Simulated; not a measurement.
# Cs: what changed settings do, part 2 of 2

Aim: change settings of a sound input for Cs at random, sound and unsound, see how each run ends, and step back from each failure until it runs.

DFT PBE, scalar-relativistic, plane waves, PAW for the reference; the trials change it, as their inputs show. Earlier steps stand in the parts before.

These settings were drawn at random to show what each does; none of the numbers is a converged property of the crystal.

The input of step 2, to which the differences refer:

```yaml
crystal:
  lattice:
    - [-3.1284650614, 3.1284650614, 3.1284650614]
    - [3.1284650614, -3.1284650614, 3.1284650614]
    - [3.1284650614, 3.1284650614, -3.1284650614]
  atoms:
    - { symbol: Cs, position: [0.0, 0.0, 0.0] }
basis:
  ecutwfc: 420
kpoints:
  mp_grid: { grid: [4, 4, 4] }
hamiltonian:
  xc: pbe
scf:
  occupations: { method: gaussian, width: 0.1 }
output:
  forces: true
  stress: true
  eigenvalues: true
```

### Step 8. Trial 4

Changes to input.yaml since step 2:

```diff
@@ -7,6 +7,5 @@
     - { symbol: Cs, position: [0.0, 0.0, 0.0] }
-basis:
-  ecutwfc: 420
+basis: {}
 kpoints:
-  mp_grid: { grid: [4, 4, 4] }
+  mp_grid: { grid: [1, 4, 5] }
 hamiltonian:
```

Run with:

```console
$ dft run input.yaml --threads 1 --pin off --max-ram 1331MiB --backend cpu --events-out ev --progress --plain --runs-dir out
```

The program printed:

```text
Warning: crystal.symmetry: narrowed to the stabiliser of the k-point mesh — unitary ops 48 → 2; excluded 46 operations that carry a point of the 1×4×5 mesh (shift [0, 0, 0]) off the mesh (the run samples exactly the mesh kpoints.mp_grid names, as under crystal.symmetry.detect: false, and its converged state has the mesh's symmetry, not the crystal's; ε∞, the Born charges and the force constants of a linear response (`dielectric:` by the response, `phonons.method: dfpt`) are averaged over those of the crystal's operations that the state keeps within a tolerance, where `mesh_tensors`, `unaveraged_element` or `gamma_mean_max_change_ev_ang2` stands beside them; a row that `dielectric.field_direction` solves alone is averaged likewise, with nothing beside; a Γ-centred mesh of equal divisions is mapped onto itself by every operation and keeps the whole group, as does a half-shifted one under kpoints.further_shifts: images)
Warning: RAYON_NUM_THREADS=1 ignored (pool sized by the plan → 1); use --threads N
Engine: dft, x86_64-unknown-linux-gnu
Pseudopotentials: kind: paw
Pseudopotential: Cs, paw, valence charge 9, recommended cutoff 420 eV (normal), Cs.paw
Functional definition: PBE
  parameter kappa = 0.804
  parameter beta = 0.06672455060314922
  exchange = pbe_x(kappa = kappa, mu = beta*pi^2/3)
  correlation = pbe_c(beta = beta)
Crystal: 1 atoms, lattice volume = 122.477 Å³
Basis set: ecut = 420 eV, 2347 PW (Γ), exchange–correlation on 80×80×80 points (8 copies of the dense FFT grid, shifted against one another)
Bands: 9, of which v1, the nominal top of the filled ones, is band 5 counted from 1 (4 counted from 0)
Symmetry: 2 space group operations
k-points: 11 of 20
Non-local potential: Cs, projectors of the file, l = 0: 3, l = 1: 2, l = 2: 2, l = 3: 2
PAW form: soft (Blöchl's): semilocal exchange-correlation on the pseudo side does not see the compensation charge
PAW one-centre angular grid: Cs, 194 points (default); XC on 64 Gauss nodes
Initial density: superposition of atomic densities (neutral atoms: chi_scale 0, normalization atom), corrected by the library's trained network
Initial wavefunctions: pseudopotential atomic-orbital guess
Functional: x = pbe(κ = 0.804, μ = 0.2195149727645171), c = pbe(β = 0.06672455060314922)
SCF iter   1: F=—  HF=-5671.089413 eV  |F-HF|=—  |Δ(HF+E_count)|=         —  Δρ=6.22e-4  dr2=1.57e-3  ethr=1.77e-3  ⟨swp⟩=6.0  Hψ=793  notcnv=0
preconditioner: auto → none  [insulator: Δε(μ)=0.233 eV  Ē_g=3.096 eV  σ=0.100 eV  W_gap=0.73  n_scr=12 (ndim 8)  ℏωp=3.4 eV  f_vac=0.000  D(μ)=1.84/eV (n_scr^D=12)  ε∞_Penn≈2.2]
SCF iter   2: F=—  HF=-5671.089603 eV  |F-HF|=—  |Δ(HF+E_count)|=   1.89e-4  Δρ=3.26e-4  dr2=4.02e-4  ethr=1.74e-5  ⟨swp⟩=2.4  Hψ=229  notcnv=0
SCF iter   3: F=—  HF=-5671.089699 eV  |F-HF|=—  |Δ(HF+E_count)|=   9.59e-5  Δρ=3.05e-5  dr2=1.33e-6  ethr=4.47e-6  ⟨swp⟩=2.0  Hψ=121  notcnv=0
SCF iter   4: F=—  HF=-5671.089700 eV  |F-HF|=—  |Δ(HF+E_count)|=   1.20e-6  Δρ=1.01e-5  dr2=1.08e-7  ethr=1.47e-8  ⟨swp⟩=2.3  Hψ=149  notcnv=0
iter 5 did not close the SCF: its close was put off for the readings that it lacked (scf_convergence_deferred on its scf_iter line)
SCF iter   5: F=-5671.089700 eV  HF=-5671.089700 eV  |F-HF|=3.35e-9  |Δ(HF+E_count)|=   7.43e-8  Δρ=1.95e-6  dr2=1.06e-8  ethr=1.20e-9  ⟨swp⟩=2.1  Hψ=146  notcnv=0
SCF iter   6: F=-5671.089700 eV  HF=-5671.089700 eV  |F-HF|=1.10e-10  |Δ(HF+E_count)|=   5.34e-9  Δρ=3.58e-7  dr2=4.44e-10  ethr=1.17e-10  ⟨swp⟩=2.6  Hψ=375  notcnv=0
SCF 1 converged in 6 iterations: F = -5671.089700 eV  dr2 = 4.44e-10
SCF converged after 6 iterations
Free energy (F): -5671.089700 eV
Harris-Foulkes:  -5671.089700 eV  (|F-HF|=1.10e-10)
Internal energy: -5671.080524 eV  (E = F + TS)
E sigma→0 (E₀):  -5671.085112 eV
Entropy (-TS):   -0.009176 eV (-9.176 meV/atom)
Fermi energy:    1.673756 eV
--- Per-component energies (eV) ---
  E_band       = -94.984647
  E_kinetic    = 140.356059
  E_local      = -405.500063  (includes V_loc(G=0)·N_el)
  E_nonlocal   = 30.253176
  E_hartree    = 142.599863
  E_xc         = -172.811902
  E_vxc        = -124.445765  (∫ρ·V_xc dr)
  E_paw        = -5066.777976  (= ΣΔE_a)
  E_vpaw       = -20.847720  (= ΣTr[D̂ρ^β])
  E_aug_tail   = -0.000001  (compensation charges beyond the density's cutoff)
  E_ewald      = -339.199680
  E_smearing   = -0.009176  (= −TS)
  E_closure    = 0.000000  (closes the sum)
  Σ components = -5671.089700   (vs F -5671.089700, Δ=0.00e0)
--- Forces (eV/Å), atoms counted from 1 ---
  atom   1  Cs     0.00000000     0.00000000     0.00000000
  max |Σ_I F_I| component: 0.00e0 eV/Å
--- Stress (GPa, compression-positive) ---
       -0.198276       0.110367      -0.059904
        0.110367      -0.041790      -0.099731
       -0.059904      -0.099731      -0.202729
  P = ⅓ Tr σ = -0.1476 GPa (-1.476 kbar)
--- Band table (eV; the first three rows and the last of 11) ---
  k-point 0: bands = ["-21.9065", "-8.6725", "-8.6692", "-8.6490", "0.3554", "4.4239", "4.4245", "4.4310", "5.2361"]
  k-point 1: bands = ["-21.9048", "-8.7104", "-8.6801", "-8.6520", "0.7570", "3.9244", "4.0718", "4.8270", "5.0402"]
  k-point 2: bands = ["-21.9021", "-8.7715", "-8.6990", "-8.6539", "1.7176", "3.0263", "3.6772", "5.1334", "5.4652"]
  k-point 10: bands = ["-21.9016", "-8.7762", "-8.7059", "-8.6562", "2.0100", "2.8607", "3.5808", "4.9710", "5.6043"]
```

It took 2.4 s on 1 thread of an x86-64 CPU, shared host; peak memory 0.34 GiB.

The run converges in 6 SCF iterations on 11 irreducible k-points: energy 376 meV per atom below the reference, pressure -0.15 GPa, no gap on the mesh. It warns that the mesh lowers the symmetry.

### Step 9. Trial 5

Changes to input.yaml since step 2:

```diff
@@ -14,3 +14,3 @@
 scf:
-  occupations: { method: gaussian, width: 0.1 }
+  occupations: { method: gaussian, width: "0.02 Ry" }
 output:
```

Run with:

```console
$ dft run input.yaml --threads 1 --pin off --max-ram 1331MiB --backend cpu --events-out ev --progress --plain --runs-dir out
```

The program printed:

```text
Warning: RAYON_NUM_THREADS=1 ignored (pool sized by the plan → 1); use --threads N
Engine: dft, x86_64-unknown-linux-gnu
Pseudopotentials: kind: paw
Pseudopotential: Cs, paw, valence charge 9, recommended cutoff 420 eV (normal), Cs.paw
Functional definition: PBE
  parameter kappa = 0.804
  parameter beta = 0.06672455060314922
  exchange = pbe_x(kappa = kappa, mu = beta*pi^2/3)
  correlation = pbe_c(beta = beta)
Crystal: 1 atoms, lattice volume = 122.477 Å³
Basis set: ecut = 420 eV, 2347 PW (Γ), exchange–correlation on 80×80×80 points (8 copies of the dense FFT grid, shifted against one another)
Bands: 9, of which v1, the nominal top of the filled ones, is band 5 counted from 1 (4 counted from 0)
Symmetry: 48 space group operations
Space group: Im-3m (ITA 229), of the structure as read, at distance tolerance 5.0e-5 Å
k-points: 8 of 64
Non-local potential: Cs, projectors of the file, l = 0: 3, l = 1: 2, l = 2: 2, l = 3: 2
PAW form: soft (Blöchl's): semilocal exchange-correlation on the pseudo side does not see the compensation charge
PAW one-centre angular grid: Cs, 194 points (default); XC on 64 Gauss nodes
Initial density: superposition of atomic densities (neutral atoms: chi_scale 0, normalization atom), corrected by the library's trained network
Initial wavefunctions: pseudopotential atomic-orbital guess
Functional: x = pbe(κ = 0.804, μ = 0.2195149727645171), c = pbe(β = 0.06672455060314922)
SCF iter   1: F=—  HF=-5670.766212 eV  |F-HF|=—  |Δ(HF+E_count)|=         —  Δρ=3.31e-4  dr2=1.45e-4  ethr=1.77e-3  ⟨swp⟩=5.6  Hψ=529  notcnv=0
preconditioner: auto → none  [insulator: Δε(μ)=0.461 eV  Ē_g=2.805 eV  σ=0.272 eV  W_gap=0.53  n_scr=12 (ndim 8)  ℏωp=3.4 eV  f_vac=0.000  D(μ)=1.94/eV (n_scr^D=12)  ε∞_Penn≈2.4]
SCF iter   2: F=—  HF=-5670.766425 eV  |F-HF|=—  |Δ(HF+E_count)|=   2.14e-4  Δρ=1.70e-4  dr2=3.92e-5  ethr=1.61e-6  ⟨swp⟩=2.4  Hψ=177  notcnv=0
SCF iter   3: F=—  HF=-5670.766471 eV  |F-HF|=—  |Δ(HF+E_count)|=   4.59e-5  Δρ=1.68e-5  dr2=4.73e-7  ethr=4.35e-7  ⟨swp⟩=2.6  Hψ=112  notcnv=0
iter 4 did not close the SCF: its close was put off for the readings that it lacked (scf_convergence_deferred on its scf_iter line)
SCF iter   4: F=-5670.766471 eV  HF=-5670.766471 eV  |F-HF|=1.76e-8  |Δ(HF+E_count)|=   1.73e-8  Δρ=4.96e-6  dr2=3.53e-8  ethr=5.26e-9  ⟨swp⟩=2.2  Hψ=108  notcnv=0
iter 5 did not close the SCF: its close was put off for the readings that it lacked (scf_convergence_deferred on its scf_iter line)
SCF iter   5: F=-5670.766471 eV  HF=-5670.766471 eV  |F-HF|=5.87e-9  |Δ(HF+E_count)|=   2.26e-8  Δρ=2.22e-6  dr2=3.20e-9  ethr=3.92e-10  ⟨swp⟩=2.0  Hψ=109  notcnv=0
SCF iter   6: F=-5670.766471 eV  HF=-5670.766471 eV  |F-HF|=3.30e-10  |Δ(HF+E_count)|=   6.43e-9  Δρ=6.28e-7  dr2=2.48e-10  ethr=3.56e-11  ⟨swp⟩=2.1  Hψ=250  notcnv=0
SCF 1 converged in 6 iterations: F = -5670.766471 eV  dr2 = 2.48e-10
SCF converged after 6 iterations
Free energy (F): -5670.766471 eV
Harris-Foulkes:  -5670.766471 eV  (|F-HF|=3.30e-10)
Internal energy: -5670.694542 eV  (E = F + TS)
E sigma→0 (E₀):  -5670.730507 eV
Entropy (-TS):   -0.071929 eV (-71.929 meV/atom)
Fermi energy:    1.960290 eV
--- Per-component energies (eV) ---
  E_band       = -94.668061
  E_kinetic    = 140.695619
  E_local      = -405.364257  (includes V_loc(G=0)·N_el)
  E_nonlocal   = 30.187739
  E_hartree    = 142.521341
  E_xc         = -172.790084
  E_vxc        = -124.426442  (∫ρ·V_xc dr)
  E_paw        = -5066.745221  (= ΣΔE_a)
  E_vpaw       = -20.803612  (= ΣTr[D̂ρ^β])
  E_aug_tail   = -0.000001  (compensation charges beyond the density's cutoff)
  E_ewald      = -339.199680
  E_smearing   = -0.071929  (= −TS)
  E_closure    = 0.000000  (closes the sum)
  Σ components = -5670.766471   (vs F -5670.766471, Δ=0.00e0)
--- Forces (eV/Å), atoms counted from 1 ---
  atom   1  Cs    -0.00000000     0.00000000     0.00000000
  max |Σ_I F_I| component: 3.08e-32 eV/Å
--- Stress (GPa, compression-positive) ---
       -0.057379       0.000000      -0.000000
       -0.000000      -0.057379      -0.000000
        0.000000      -0.000000      -0.057379
  P = ⅓ Tr σ = -0.0574 GPa (-0.574 kbar)
--- Band table (eV; the first three rows and the last of 8) ---
  k-point 0: bands = ["-21.9175", "-8.6716", "-8.6716", "-8.6716", "0.3556", "4.4227", "4.4227", "4.4227", "5.2378"]
  k-point 1: bands = ["-21.9151", "-8.7276", "-8.6902", "-8.6715", "0.9674", "3.6816", "3.9425", "5.0471", "5.0883"]
  k-point 2: bands = ["-21.9126", "-8.7818", "-8.7087", "-8.6715", "2.0296", "2.7798", "3.6176", "5.0540", "5.6586"]
  k-point 7: bands = ["-21.9087", "-8.7510", "-8.7510", "-8.7510", "2.6692", "2.6692", "4.8102", "4.8102", "4.8102"]
```

Wall time 2.1 s (1 thread of an x86-64 CPU, shared host); peak memory 0.34 GiB.

The run converges in 6 SCF iterations on 8 irreducible k-points: energy 21.1 meV per atom below the reference, pressure -0.06 GPa, no gap on the mesh.

### Step 10. Results

The summary covers parts 1 to 2.

| trial | keys drawn | first outcome | set back | last run, energy against the reference (per atom) | its CPU time |
| --- | --- | --- | --- | --- | --- |
| 1 | the wavefunction cutoff, the SCF limits | converged | none | 13.2 meV | 1.1 s |
| 2 | the structure, the mixing, the occupations, the search for lower states, the functional | refused | the mixing | n/a | 1.2 s |
| 3 | the charge, the dispersion correction, the SCF limits, the k-points, the spin settings, the symmetry keys | refused | the dispersion correction | n/a | 2.3 s |
| 4 | the wavefunction cutoff, the k-points | converged | none | -376 meV | 2.4 s |
| 5 | the occupations | converged | none | -21.1 meV | 2 s |

Of the 5 drawn inputs in this table 3 converged at once. Energies (at zero smearing) are compared only where functional, U, dispersion, potentials, charge, fields and number of atoms are the reference's. Settings here are deliberately varied, not converged.
